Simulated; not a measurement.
**BeS+ (doublet): correlated methods under varied settings at distance S1–Be2 = 2.501 Å**

What do other methods and options give for BeS+ (doublet) at this geometry, and how long do they take?

Computed with an electronic-structure code, Gaussian basis. Level: the settings change from run to run.

39 further runs of the same task are left out: 22 for a known fault of the program, 12 that didn't finish, 5 set aside as unsound or not needed.

## (1) The system

The geometry derives from a PBE0/def2-TZVP stationary point (not a proven minimum). One bond is set to the value named and the two fragments are kept rigid.

2 atoms, charge 1, spin multiplicity 2.

Atoms are counted from 1 here; the program's logs count them from 0.

No contacts short enough for the rule that draws bonds.

## (2) CASCI(3,2)/6-31G*

The input, in.yaml:

```yaml
crystal:
  periodic: [false, false, false]
  atoms:
    - {symbol: S, position_ang: [0.000000, 0.000000, 0.000000]}
    - {symbol: Be, position_ang: [0.000000, 0.000000, 2.501000]}
basis:
  gaussian: {orbitals: "6-31G*", point_charges: [{charge: -1.00, position_ang: [4.518, -0.390, -0.366]}]}
total_charge: 1
magnetization: {spin_polarized: false, initial_magnetization: 1}
correlation: {active_space: {window: {electrons: 3, orbitals: 2}, fixed_orbitals: true}}
```

Started as:

```sh
$ dft run in.yaml --threads 1 --pin off --events-out ev --progress --plain --max-ram 2393MiB
```

The program printed:

```text
Functional definition: HF
  name "HF"
  cite "Fock, Z. Phys. 61, 126 (1930) doi:10.1007/BF01340294"
  parent pbe
  exchange = exact_x
  correlation = 0
305 factors; integrals over basis functions are off by at most 5.4e-4 eV
mean field evaluation 1: about -11204.0930 eV, gradient 2.2e1 eV
mean field evaluation 2: about -11204.1204 eV, gradient 2.2e1 eV
mean field evaluation 4: about -11206.3141 eV, gradient 8.7e0 eV
mean field evaluation 8: about -11206.9979 eV, gradient 7.1e-1 eV
mean field evaluation 16: about -11207.0145 eV, gradient 2.5e-5 eV
mean field evaluation 32: about -11206.9376 eV, gradient 1.6e0 eV
mean field evaluation 64: about -11207.0118 eV, gradient 2.0e-1 eV
mean field evaluation 96: about -11205.4827 eV, gradient 8.5e0 eV
mean field evaluation 128: about -11207.0145 eV, gradient 3.1e-4 eV
mean field -11207.01447090 eV, -411.8501854182 hartree, gradient 2.6e-6 eV, S^2 0.750000; 11 other end points of the search recorded, 0 dependent functions left out
reference -11207.01447090 eV, -411.8501854182 hartree; 10, 9 occupied and 24, 25 virtual orbitals, 305 factors
state -11207.01447090 eV, -411.8501854182 hartree
Total energy: -11207.01447090 eV, -411.8501854182 hartree
```

Run time: 0.42 s. Hardware: 1 thread of Arm Neoverse V2, shared host.

From the report: 2 determinants; active occupations 2.00, 1.00. With so small a space the active step adds no correlation: the energy is the mean field's.

## (3) FCI states/STO-3G

The input, in.yaml:

```yaml
crystal:
  periodic: [false, false, false]
  atoms:
    - {symbol: S, position_ang: [0.000000, 0.000000, 0.000000]}
    - {symbol: Be, position_ang: [0.000000, 0.000000, 2.501000]}
basis:
  gaussian: {orbitals: STO-3G}
total_charge: 1
magnetization: {spin_polarized: false, initial_magnetization: 1}
hamiltonian: {pseudopotentials: {relativity: none}}
correlation: {active_space: {window: {electrons: 7, orbitals: 8}, states: [{multiplicity: 2, weights: [1, 1, 1, 1, 1]}, {multiplicity: 4, weights: [1, 1, 1]}], fixed_orbitals: true}}
accuracy: high
```

Launched as before.

The program printed:

```text
Functional definition: HF
  name "HF"
  cite "Fock, Z. Phys. 61, 126 (1930) doi:10.1007/BF01340294"
  parent pbe
  exchange = exact_x
  correlation = 0
218 factors; integrals over basis functions are off by at most 6.0e-8 eV
mean field evaluation 1: about -11080.0044 eV, gradient 1.7e1 eV
mean field evaluation 2: about -11080.0052 eV, gradient 1.7e1 eV
mean field evaluation 4: about -11081.7189 eV, gradient 8.9e0 eV
mean field evaluation 8: about -11082.4871 eV, gradient 2.0e-1 eV
mean field evaluation 16: about -11082.4847 eV, gradient 1.9e-8 eV
mean field evaluation 32: about -11078.6260 eV, gradient 7.3e0 eV
mean field evaluation 64: about -11081.8710 eV, gradient 1.9e-7 eV
mean field evaluation 96: about -11082.4801 eV, gradient 7.8e-1 eV
mean field -11082.48472593 eV, -407.2738017001 hartree, gradient 1.9e-8 eV, S^2 0.750000; 5 other end points of the search recorded, 0 dependent functions left out
reference -11082.48472593 eV, -407.2738017001 hartree; 10, 9 occupied and 4, 5 virtual orbitals, 218 factors
state -11084.87515235 eV, -407.3616482506 hartree
state -11084.24654845 eV, -407.3385474832 hartree
state -11084.24482746 eV, -407.3384842382 hartree
state -11083.30773821 eV, -407.3040468432 hartree
state -11083.30770570 eV, -407.3040456488 hartree
state -11085.32740310 eV, -407.3782681591 hartree
state -11082.79059090 eV, -407.2850420304 hartree
state -11082.78876904 eV, -407.2849750783 hartree
Total energy: -11083.86109190 eV, -407.3243822165 hartree
```

It took 0.66 s on 1 thread of Arm Neoverse V2, shared host.

## (4) CASCI(7,5)/cc-pVDZ

The input, in.yaml:

```yaml
crystal:
  periodic: [false, false, false]
  atoms:
    - {symbol: S, position_ang: [0.000000, 0.000000, 0.000000]}
    - {symbol: Be, position_ang: [0.000000, 0.000000, 2.501000]}
basis:
  gaussian: {orbitals: cc-pVDZ}
total_charge: 1
magnetization: {spin_polarized: false, initial_magnetization: 1}
correlation: {active_space: {window: {electrons: 7, orbitals: 5}, fixed_orbitals: true}}
```

Same command.

The program printed:

```text
Functional definition: HF
  name "HF"
  cite "Fock, Z. Phys. 61, 126 (1930) doi:10.1007/BF01340294"
  parent pbe
  exchange = exact_x
  correlation = 0
322 factors; integrals over basis functions are off by at most 1.1e-3 eV
mean field evaluation 1: about -11202.1684 eV, gradient 2.3e1 eV
mean field evaluation 2: about -11202.1899 eV, gradient 2.2e1 eV
mean field evaluation 4: about -11204.2969 eV, gradient 8.8e0 eV
mean field evaluation 8: about -11204.9111 eV, gradient 1.8e0 eV
mean field evaluation 16: about -11204.9682 eV, gradient 8.1e-4 eV
mean field evaluation 32: about -11199.1132 eV, gradient 7.2e-6 eV
mean field evaluation 64: about -11199.4059 eV, gradient 2.1e0 eV
mean field evaluation 96: about -11203.8345 eV, gradient 1.7e0 eV
mean field -11204.96824757 eV, -411.7749880978 hartree, gradient 2.2e-6 eV, S^2 0.750000; 7 other end points of the search recorded, 0 dependent functions left out
reference -11204.96824757 eV, -411.7749880978 hartree; 10, 9 occupied and 22, 23 virtual orbitals, 322 factors
state -11205.38098214 eV, -411.7901558136 hartree
Total energy: -11205.38098214 eV, -411.7901558136 hartree
```

It took 0.36 s on 1 thread of Arm Neoverse V2, shared host.

From the report: 13 determinants; active occupations 2.00, 2.00, 1.89, 1.00, 0.11.

## (5) CASSCF(3,6)/def2-SVP

The input, in.yaml:

```yaml
crystal:
  periodic: [false, false, false]
  atoms:
    - {symbol: S, position_ang: [0.000000, 0.000000, 0.000000]}
    - {symbol: Be, position_ang: [0.000000, 0.000000, 2.501000]}
basis:
  gaussian: {orbitals: def2-SVP}
total_charge: 1
magnetization: {spin_polarized: false, initial_magnetization: 1}
correlation: {active_space: {window: {electrons: 3, orbitals: 6}}}
```

Same command.

The program printed:

```text
Functional definition: HF
  name "HF"
  cite "Fock, Z. Phys. 61, 126 (1930) doi:10.1007/BF01340294"
  parent pbe
  exchange = exact_x
  correlation = 0
286 factors; integrals over basis functions are off by at most 3.2e-4 eV
mean field evaluation 1: about -11198.2942 eV, gradient 2.2e1 eV
mean field evaluation 2: about -11198.3181 eV, gradient 2.2e1 eV
mean field evaluation 4: about -11200.4028 eV, gradient 8.7e0 eV
mean field evaluation 8: about -11201.0076 eV, gradient 1.7e0 eV
mean field evaluation 16: about -11201.0557 eV, gradient 5.2e-4 eV
mean field evaluation 32: about -11195.0332 eV, gradient 2.0e-6 eV
mean field evaluation 64: about -11198.6058 eV, gradient 6.4e0 eV
mean field evaluation 96: about -11197.1223 eV, gradient 2.4e1 eV
mean field -11201.05574131 eV, -411.6312061447 hartree, gradient 6.6e-6 eV, S^2 0.750000; 6 other end points of the search recorded, 0 dependent functions left out
reference -11201.05574131 eV, -411.6312061447 hartree; 10, 9 occupied and 17, 18 virtual orbitals, 286 factors
state -11202.17287971 eV, -411.6722602239 hartree
the orbitals are reached from a further start. From the first start the search ends at -11202.16199716 eV, -411.6718602976 hartree
Total energy: -11202.17287971 eV, -411.6722602239 hartree
```

Wall time 2.2 s (1 thread of Arm Neoverse V2, shared host).

From the report: 90 determinants; active occupations 1.00, 1.00, 1.00, 0.00, 0.00, 0.00.

## (6) MP2 on ROHF/6-31++G**

The input, in.yaml:

```yaml
crystal:
  periodic: [false, false, false]
  atoms:
    - {symbol: S, position_ang: [0.000000, 0.000000, 0.000000]}
    - {symbol: Be, position_ang: [0.000000, 0.000000, 2.501000]}
basis:
  gaussian: {orbitals: "6-31++G**"}
total_charge: 1
magnetization: {spin_polarized: false, initial_magnetization: 1}
correlation: {method: mp2, electrons: outside_noble_gas}
scf: {lower_state_search: light}
output: {forces: true}
```

The command is unchanged.

The program printed:

```text
Functional definition: HF
  name "HF"
  cite "Fock, Z. Phys. 61, 126 (1930) doi:10.1007/BF01340294"
  parent pbe
  exchange = exact_x
  correlation = 0
350 factors; integrals over basis functions are off by at most 6.0e-4 eV
mean field evaluation 1: about -11201.3705 eV, gradient 2.3e1 eV
mean field evaluation 2: about -11201.3967 eV, gradient 2.3e1 eV
mean field evaluation 4: about -11203.6328 eV, gradient 8.9e0 eV
mean field evaluation 8: about -11204.2720 eV, gradient 1.7e0 eV
mean field evaluation 16: about -11204.3237 eV, gradient 4.0e-4 eV
mean field evaluation 32: about -11198.2864 eV, gradient 5.6e0 eV
mean field evaluation 64: about -11204.2763 eV, gradient 1.8e0 eV
mean field evaluation 96: about -11204.2506 eV, gradient 1.4e0 eV
mean field -11204.32365341 eV, -411.7512996996 hartree, gradient 3.3e-6 eV, S^2 0.750000; 6 other end points of the search recorded, 0 dependent functions left out
mean field evaluation 128: about -11205.5347 eV, gradient 4.0e-1 eV
unrestricted determinant -11205.54397478 eV, -411.7961456828 hartree, S^2 1.7603
6 core orbitals not correlated: weight in the atoms' cores, before any rotation towards them, 1.000 or more for the frozen orbitals, at most 0.000 for the correlated occupied ones
reference -11204.32365341 eV, -411.7512996996 hartree; 4, 3 occupied and 32, 33 virtual orbitals, 350 factors
second order -3.23976996 eV of doubles, -0.07178605 eV of singles
the calculation of the forces begins
Total energy: -11207.63520943 eV, -411.8729971385 hartree
Atom 0 at     0.000000     0.000000     0.000000 Å, force    -0.000000    -0.000000     3.195765 eV/Å
Atom 1 at     0.000000     0.000000     2.501000 Å, force     0.000000     0.000000    -3.195765 eV/Å
Dipole moment:     0.000000     0.000000     2.005352 e Å
```

Wall time 0.75 s (1 thread of Arm Neoverse V2, shared host).

## (7) BCCD(T) on ROHF/def2-SVPD

The input, in.yaml:

```yaml
crystal:
  periodic: [false, false, false]
  atoms:
    - {symbol: S, position_ang: [0.000000, 0.000000, 0.000000]}
    - {symbol: Be, position_ang: [0.000000, 0.000000, 2.501000]}
basis:
  gaussian: {orbitals: def2-SVPD}
total_charge: 1
magnetization: {spin_polarized: false, initial_magnetization: 1}
correlation: {method: bccd_t, electrons: valence}
scf: {omitted_lower_state_checks: [cluster_reference]}
```

Same command.

The program printed:

```text
Functional definition: HF
  name "HF"
  cite "Fock, Z. Phys. 61, 126 (1930) doi:10.1007/BF01340294"
  parent pbe
  exchange = exact_x
  correlation = 0
these checks for a lower state are left out or cut short: cluster_reference
399 factors; integrals over basis functions are off by at most 1.9e-4 eV
mean field evaluation 1: about -11198.3793 eV, gradient 2.3e1 eV
mean field evaluation 2: about -11198.3965 eV, gradient 2.3e1 eV
mean field evaluation 4: about -11200.5277 eV, gradient 8.9e0 eV
mean field evaluation 8: about -11201.1173 eV, gradient 1.9e0 eV
mean field evaluation 16: about -11201.1749 eV, gradient 5.8e-4 eV
mean field evaluation 32: about -11195.1033 eV, gradient 2.1e-6 eV
mean field evaluation 64: about -11195.4111 eV, gradient 2.2e0 eV
mean field evaluation 96: about -11201.1568 eV, gradient 1.1e0 eV
mean field -11201.17491078 eV, -411.6355855421 hartree, gradient 5.6e-6 eV, S^2 0.750000; 6 other end points of the search recorded, 0 dependent functions left out
5 core orbitals not correlated: weight in the atoms' cores, before any rotation towards them, 1.000 or more for the frozen orbitals, at most 0.000 for the correlated occupied ones
reference -11201.17491078 eV, -411.6355855421 hartree; 5, 4 occupied and 29, 30 virtual orbitals, 399 factors
second order -3.50263952 eV of doubles, -0.07920559 eV of singles
cycle   1  -4.03949587 eV  change   -4.6e-1 eV  update   8.0e-2
cycle   2  -4.22358995 eV  change   -1.8e-1 eV  update   3.8e-2
cycle   3  -4.27217220 eV  change   -4.9e-2 eV  update   2.6e-2
cycle   4  -4.26780990 eV  change    4.4e-3 eV  update   1.4e-2
cycle   5  -4.26458807 eV  change    3.2e-3 eV  update   9.1e-3
cycle   6  -4.26496387 eV  change   -3.8e-4 eV  update   6.0e-3
cycle   7  -4.26486250 eV  change    1.0e-4 eV  update   3.5e-3
cycle   8  -4.26714835 eV  change   -2.3e-3 eV  update   1.9e-3
cycle   9  -4.26697687 eV  change    1.7e-4 eV  update   1.2e-3
cycle  10  -4.26714633 eV  change   -1.7e-4 eV  update   7.1e-4
cycle  11  -4.26696076 eV  change    1.9e-4 eV  update   3.6e-4
cycle  12  -4.26671487 eV  change    2.5e-4 eV  update   1.6e-4
cycle  13  -4.26666752 eV  change    4.7e-5 eV  update   8.4e-5
cycle  14  -4.26660181 eV  change    6.6e-5 eV  update   5.4e-5
cycle  15  -4.26657999 eV  change    2.2e-5 eV  update   2.8e-5
cycle  16  -4.26658441 eV  change   -4.4e-6 eV  update   1.0e-5
perturbative correction -0.19766598 eV, -0.0072640909 hartree
Total energy: -11205.63916117 eV, -411.7996437181 hartree
Checks for a lower state left out: cluster_reference
```

Wall time 1.1 s (1 thread of Arm Neoverse V2, shared host).

From the report: correlation -4.4643 eV; largest double amplitude 0.14.

(Part 1 of 2 ends here.)
